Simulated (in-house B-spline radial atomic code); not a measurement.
# Kr³⁺: ionisation energy by several methods

How far do functionals differ on the ionisation energy of Kr³⁺? Each run solves Kr³⁺ and then the next ion ([Ar] 3d10 4s2 4p2).

Program: in-house B-spline radial atomic code version 1. Level of theory: non-relativistic, several functionals, spin-polarised, exact exchange averaged over the configuration; spherical all-electron atom at the radial basis limit. These are calculated values, not measurements, unless marked.

**The experiment to reproduce.**

From NIST Atomic Spectra Database: ionisation energy of Kr³⁺ 50.85 ± 0.11 eV.

The runs below are set against these values where they give the same quantity.

### Step 1. Starting point

| Item | Value |
| --- | --- |
| element | krypton (Z = 36) |
| charge | +3 |
| electrons | 33 |
| configuration | [Ar] 3d10 4s2 4p3 |
| nucleus | point |

The outer shells:

[Ar] 3d10 4s2 4p3
```
[Ar] core
3d [↑↓][↑↓][↑↓][↑↓][↑↓]
4s [↑↓]
4p [↑ ][↑ ][↑ ]
```

Where spins are not typed, each open shell is filled with up spins first.

### Step 2. r2SCAN0

Settings of the run:

```ini
Z = 36
electrons = 33.0
configuration = [Ar] 3d10 4s2 4p3
hamiltonian = nr
method = r2scan0
spin_polarised = True
exact_exchange = averaged over the configuration
```

Started as:

```bash
$ python run_scf.py task.json out
```

One command runs all members of the session, one after another, from task.json.

The program writes no log. Results of the run, from its result record (rounded, main fields):

```text
{
  "status": "converged",
  "scf [iteration, energy, orbital gradient]": [
    [1, -2751.07752373, 0.073],
    [2, -2751.08388766, 0.00221],
    [3, -2751.08394915, 0.00126],
    [4, -2751.0839524, 0.000649],
    [5, -2751.08395341, 4.1e-05],
    [6, -2751.08395343, 1.26e-05],
    [7, -2751.08395343, 4.7e-06],
    [8, -2751.08395343, 7.18e-07],
    [9, -2751.08395343, 3.9e-08]
  ],
  "energy [hartree]": {"total": -2751.08395343, "kinetic": 2749.62430043, "nuclear": -6528.71957727, "coulomb": 1122.45188656, "exact_exchange": -23.2024258402, "xc": -71.2381373042},
  "orbitals [hartree, bohr; first row names the columns]": [
    ["name", "occ", "eps", "<r>", "<r^2>", "<1/r>", "r_max", "density_at_nucleus", "spin_orbit_zeta"],
    ["1s up", 1.0, -515.61007, 0.042457, 0.0024141, 35.492, 0.028051, 14436.0, "-"],
    ["1s down", 1.0, -515.59288, 0.042456, 0.0024139, 35.493, 0.02805, 14437.0, "-"],
    ["2s up", 1.0, -69.145463, 0.18753, 0.041404, 7.9087, 0.15796, 1427.9, "-"],
    ["2s down", 1.0, -69.140113, 0.18752, 0.041396, 7.9085, 0.15797, 1427.7, "-"],
    ["2p up", 3.0, -62.582541, 0.16187, 0.032001, 7.8706, 0.12515, "-", 1.2564],
    ["2p down", 3.0, -62.567221, 0.16189, 0.032006, 7.8696, 0.12517, "-", 1.256],
    ["3s up", 1.0, -11.38545, 0.53915, 0.33376, 2.6362, 0.47566, 231.46, "-"],
    ["3s down", 1.0, -11.366434, 0.53922, 0.33361, 2.6338, 0.47597, 230.82, "-"],
    ["3p up", 3.0, -9.0174295, 0.54356, 0.3452, 2.522, 0.46701, "-", 0.18366],
    ["3p down", 3.0, -8.9922089, 0.54368, 0.34503, 2.5196, 0.4675, "-", 0.18315],
    ["3d up", 5.0, -4.7880325, 0.55197, 0.37406, 2.2782, 0.41209, "-", 0.018887],
    ["3d down", 5.0, -4.7655081, 0.54928, 0.36911, 2.2839, 0.41221, "-", 0.018971],
    ["4s up", 1.0, -2.3236234, 1.4945, 2.5183, 0.88284, 1.3285, 30.174, "-"],
    ["4s down", 1.0, -2.0979491, 1.4971, 2.5353, 0.88526, 1.3225, 30.622, "-"],
    ["4p up", 3.0, -1.7241906, 1.6605, 3.1262, 0.78589, 1.4587, "-", 0.020263]
  ],
  "sum_r [bohr^k]": {"-1": 181.3533, "1": 19.25073, "2": 21.16592},
  "density_at_nucleus [bohr^-3]": 32252.22,
  "spin_density_at_nucleus [bohr^-3]": -0.229305,
  "mass_velocity [hartree]": -131.9251,
  "darwin [hartree]": 97.12088,
  "ionisation_energy [hartree]": 1.89386089
}
```

Run time: 0.43 s. Hardware: 1 thread, shared host.

The run also solves the next ion with the same method; the record keeps the difference, ionisation_energy. Meta-GGA runs start from a PBE run whose iterations are not counted.

### Step 3. BHandHLYP

The settings differ from step 2 so:

```diff
@@ -4,3 +4,3 @@
 hamiltonian = nr
-method = r2scan0
+method = bhandhlyp
 spin_polarised = True
```

Result record:

```text
{
  "status": "converged",
  "scf [iteration, energy, orbital gradient]": [
    [1, -2749.10338896, 0.468],
    [2, -2750.46541932, 0.2],
    [3, -2751.08988776, 0.0261],
    [4, -2751.10575918, 0.00702],
    [5, -2751.10618038, 0.00293],
    [6, -2751.10632329, 0.000834],
    [7, -2751.10633258, 3.9e-05],
    [8, -2751.10633259, 3.24e-06],
    [9, -2751.1063326, 3.64e-07],
    [10, -2751.1063326, 2.18e-08]
  ],
  "energy [hartree]": {"total": -2751.1063326, "kinetic": 2749.74874055, "nuclear": -6528.88103107, "coulomb": 1122.48448919, "exact_exchange": -46.4033545675, "xc": -48.0551766967},
  "orbitals [hartree, bohr; first row names the columns]": [
    ["name", "occ", "eps", "<r>"],
    ["1s up", 1.0, -517.07048, 0.042447],
    ["1s down", 1.0, -517.05443, 0.042446],
    ["2s up", 1.0, -69.656959, 0.18753],
    ["2s down", 1.0, -69.647368, 0.18752],
    ["2p up", 3.0, -63.056923, 0.16185],
    ["2p down", 3.0, -63.039143, 0.16187],
    ["3s up", 1.0, -11.594645, 0.53924],
    ["3s down", 1.0, -11.569216, 0.53922],
    ["3p up", 3.0, -9.2141218, 0.54338],
    ["3p down", 3.0, -9.1809204, 0.54384],
    ["3d up", 5.0, -4.9419737, 0.55124],
    ["3d down", 5.0, -4.9205498, 0.54904],
    ["4s up", 1.0, -2.3876034, 1.4934],
    ["4s down", 1.0, -2.1559713, 1.5023],
    ["4p up", 3.0, -1.7615961, 1.6644]
  ],
  "sum_r [bohr^k]": {"-1": 181.3578, "1": 19.26158, "2": 21.22622},
  "ionisation_energy [hartree]": 1.87252775
}
```

Wall time 0.35 s (1 thread, shared host).

### Step 4. LC-ωPBE

The settings differ from step 3 so:

```diff
@@ -4,3 +4,3 @@
 hamiltonian = nr
-method = bhandhlyp
+method = lc_wpbe
 spin_polarised = True
```

Result record:

```text
{
  "status": "converged",
  "scf [iteration, energy, orbital gradient]": [
    [1, -2748.75070915, 0.457],
    [2, -2749.99132962, 0.213],
    [3, -2750.71253933, 0.0219],
    [4, -2750.72314479, 0.00835],
    [5, -2750.7236387, 0.00173],
    [6, -2750.72368653, 0.00102],
    [7, -2750.72370239, 7.63e-05],
    [8, -2750.72370252, 9.17e-06],
    [9, -2750.72370252, 5.72e-07],
    [10, -2750.72370252, 5.33e-08]
  ],
  "energy [hartree]": {"total": -2750.72370252, "kinetic": 2749.16163078, "nuclear": -6527.79302319, "coulomb": 1121.94041803, "exact_exchange": -7.2146184449, "xc": -86.8181097003},
  "orbitals [hartree, bohr; first row names the columns]": [
    ["name", "occ", "eps", "<r>"],
    ["1s up", 1.0, -512.54217, 0.042449],
    ["1s down", 1.0, -512.53229, 0.042449],
    ["2s up", 1.0, -68.089522, 0.18776],
    ["2s down", 1.0, -68.084403, 0.18776],
    ["2p up", 3.0, -61.751437, 0.16186],
    ["2p down", 3.0, -61.742003, 0.16186],
    ["3s up", 1.0, -11.057129, 0.54107],
    ["3s down", 1.0, -11.043172, 0.54081],
    ["3p up", 3.0, -8.8017668, 0.54493],
    ["3p down", 3.0, -8.7863046, 0.54468],
    ["3d up", 5.0, -4.7549463, 0.55292],
    ["3d down", 5.0, -4.7366539, 0.55052],
    ["4s up", 1.0, -2.4068264, 1.4983],
    ["4s down", 1.0, -2.2217001, 1.4862],
    ["4p up", 3.0, -1.8174649, 1.6587]
  ],
  "sum_r [bohr^k]": {"-1": 181.3276, "1": 19.26011, "2": 21.18197},
  "ionisation_energy [hartree]": 1.87832776
}
```

Wall time 0.95 s (1 thread, shared host).

### Step 5. PBE0

The settings differ from step 4 so:

```diff
@@ -4,3 +4,3 @@
 hamiltonian = nr
-method = lc_wpbe
+method = pbe0
 spin_polarised = True
```

Result record:

```text
{
  "status": "converged",
  "scf [iteration, energy, orbital gradient]": [
    [1, -2748.80922838, 0.458],
    [2, -2749.99096775, 0.218],
    [3, -2750.78368062, 0.02],
    [4, -2750.7954098, 0.00676],
    [5, -2750.79586352, 0.00142],
    [6, -2750.79590742, 0.001],
    [7, -2750.79592199, 3.26e-05],
    [8, -2750.79592201, 1.99e-06],
    [9, -2750.79592201, 1.71e-07]
  ],
  "energy [hartree]": {"total": -2750.79592201, "kinetic": 2749.32467635, "nuclear": -6528.31055926, "coulomb": 1122.32026091, "exact_exchange": -23.1957734422, "xc": -70.9345265667},
  "orbitals [hartree, bohr; first row names the columns]": [
    ["name", "occ", "eps", "<r>"],
    ["1s up", 1.0, -514.65032, 0.04245],
    ["1s down", 1.0, -514.63738, 0.042449],
    ["2s up", 1.0, -68.758731, 0.18766],
    ["2s down", 1.0, -68.751462, 0.18765],
    ["2p up", 3.0, -62.291944, 0.16186],
    ["2p down", 3.0, -62.278434, 0.16188],
    ["3s up", 1.0, -11.216824, 0.54013],
    ["3s down", 1.0, -11.197569, 0.53994],
    ["3p up", 3.0, -8.9000603, 0.5441],
    ["3p down", 3.0, -8.8758363, 0.54403],
    ["3d up", 5.0, -4.7450487, 0.55194],
    ["3d down", 5.0, -4.7248362, 0.54945],
    ["4s up", 1.0, -2.2903731, 1.492],
    ["4s down", 1.0, -2.0979923, 1.4937],
    ["4p up", 3.0, -1.7072179, 1.6627]
  ],
  "sum_r [bohr^k]": {"-1": 181.342, "1": 19.25669, "2": 21.19027},
  "ionisation_energy [hartree]": 1.87878106
}
```

Wall time 0.5 s (1 thread, shared host).

### Step 6. ωB97X

The settings differ from step 5 so:

```diff
@@ -4,3 +4,3 @@
 hamiltonian = nr
-method = pbe0
+method = wb97x
 spin_polarised = True
```

Result record:

```text
{
  "status": "converged",
  "scf [iteration, energy, orbital gradient]": [
    [1, -2749.14046999, 0.464],
    [2, -2750.42285904, 0.207],
    [3, -2751.11964609, 0.0233],
    [4, -2751.13243199, 0.0108],
    [5, -2751.13312885, 0.00211],
    [6, -2751.13320646, 0.00116],
    [7, -2751.13322731, 0.000116],
    [8, -2751.13322755, 1.36e-05],
    [9, -2751.13322755, 1.47e-06],
    [10, -2751.13322755, 1.08e-07]
  ],
  "energy [hartree]": {"total": -2751.13322755, "kinetic": 2749.73227825, "nuclear": -6528.80058518, "coulomb": 1122.4093812, "exact_exchange": -19.2470371257, "xc": -75.2272646923},
  "orbitals [hartree, bohr; first row names the columns]": [
    ["name", "occ", "eps", "<r>"],
    ["1s up", 1.0, -513.98021, 0.042447],
    ["1s down", 1.0, -513.96854, 0.042446],
    ["2s up", 1.0, -68.584927, 0.18768],
    ["2s down", 1.0, -68.577597, 0.18767],
    ["2p up", 3.0, -62.160831, 0.16186],
    ["2p down", 3.0, -62.147893, 0.16187],
    ["3s up", 1.0, -11.211752, 0.54026],
    ["3s down", 1.0, -11.197328, 0.54028],
    ["3p up", 3.0, -8.9168685, 0.54414],
    ["3p down", 3.0, -8.8989548, 0.54432],
    ["3d up", 5.0, -4.8026403, 0.55177],
    ["3d down", 5.0, -4.7863779, 0.5499],
    ["4s up", 1.0, -2.386744, 1.4937],
    ["4s down", 1.0, -2.214761, 1.5043],
    ["4p up", 3.0, -1.7957307, 1.6538]
  ],
  "sum_r [bohr^k]": {"-1": 181.3556, "1": 19.24513, "2": 21.12806},
  "ionisation_energy [hartree]": 1.86802277
}
```

It took 1 s on 1 thread, shared host.

### Step 7. CAM-B3LYP

The settings differ from step 6 so:

```diff
@@ -4,3 +4,3 @@
 hamiltonian = nr
-method = wb97x
+method = camb3lyp
 spin_polarised = True
```

Result record:

```text
{
  "status": "converged",
  "scf [iteration, energy, orbital gradient]": [
    [1, -2749.22604385, 0.453],
    [2, -2750.45754333, 0.219],
    [3, -2751.21528266, 0.0212],
    [4, -2751.22661361, 0.00694],
    [5, -2751.2270001, 0.00164],
    [6, -2751.22704612, 0.00102],
    [7, -2751.22706052, 3.09e-05],
    [8, -2751.22706053, 3.56e-06],
    [9, -2751.22706053, 3.52e-07]
  ],
  "energy [hartree]": {"total": -2751.22706053, "kinetic": 2749.77900327, "nuclear": -6528.72970635, "coulomb": 1122.27827955, "exact_exchange": -20.3882095625, "xc": -74.1664274436},
  "orbitals [hartree, bohr; first row names the columns]": [
    ["name", "occ", "eps", "<r>"],
    ["1s up", 1.0, -514.27538, 0.04245],
    ["1s down", 1.0, -514.26276, 0.042449],
    ["2s up", 1.0, -68.643498, 0.18771],
    ["2s down", 1.0, -68.636165, 0.1877],
    ["2p up", 3.0, -62.220069, 0.16185],
    ["2p down", 3.0, -62.207088, 0.16186],
    ["3s up", 1.0, -11.198913, 0.54064],
    ["3s down", 1.0, -11.180421, 0.54044],
    ["3p up", 3.0, -8.9026674, 0.54449],
    ["3p down", 3.0, -8.8801023, 0.54441],
    ["3d up", 5.0, -4.7792896, 0.55224],
    ["3d down", 5.0, -4.759396, 0.54997],
    ["4s up", 1.0, -2.3444037, 1.4923],
    ["4s down", 1.0, -2.1702464, 1.4956],
    ["4p up", 3.0, -1.7551655, 1.6623]
  ],
  "sum_r [bohr^k]": {"-1": 181.3536, "1": 19.26498, "2": 21.2285},
  "ionisation_energy [hartree]": 1.87302347
}
```

Run time: 0.94 s. Hardware: 1 thread, shared host.

### Step 8. All methods side by side

| method | rung | total energy (hartree) | ΔSCF (eV) | −ε highest (eV) | ΔSCF less tabulated (eV) |
| --- | --- | --- | --- | --- | --- |
| r2SCAN0 | global hybrid | -2751.0840 | 51.535 | 46.918 (4p up) | +0.685 |
| BHandHLYP | global hybrid | -2751.1063 | 50.954 | 47.935 (4p up) | +0.104 |
| PBE0 | global hybrid | -2750.7959 | 51.124 | 46.456 (4p up) | +0.274 |
| LC-ωPBE | range-separated hybrid | -2750.7237 | 51.112 | 49.456 (4p up) | +0.262 |
| ωB97X | range-separated hybrid | -2751.1332 | 50.831 | 48.864 (4p up) | -0.019 |
| CAM-B3LYP | range-separated hybrid | -2751.2271 | 50.968 | 47.760 (4p up) | +0.118 |

**Reading.** Against the tabulated ionisation energy, 50.85 ± 0.11 eV (measured; NIST Atomic Spectra Database), the best here is ωB97X (-0.019 eV) and the worst r2SCAN0 (+0.685 eV, or 1.3 %). These runs lack relativity altogether, which can outweigh the gaps between the methods, so the nearest may be so by luck. These runs leave out relativity, which matters at this nuclear charge. Open shells are averaged (over orientations, and over spins where the run is restricted), while tables refer to the lowest levels.

What each method cost (CPU seconds, one thread, shared host; runs marked * also made radial tables):

| method | CPU time | miss (eV) |
| --- | --- | --- |
| BHandHLYP | 0.35 s | +0.104 |
| r2SCAN0 | 0.43 s | +0.685 |
| PBE0 | 0.5 s | +0.274 |
| CAM-B3LYP | 0.94 s | +0.118 |
| LC-ωPBE | 0.95 s | +0.262 |
| ωB97X | 1 s | -0.019 |
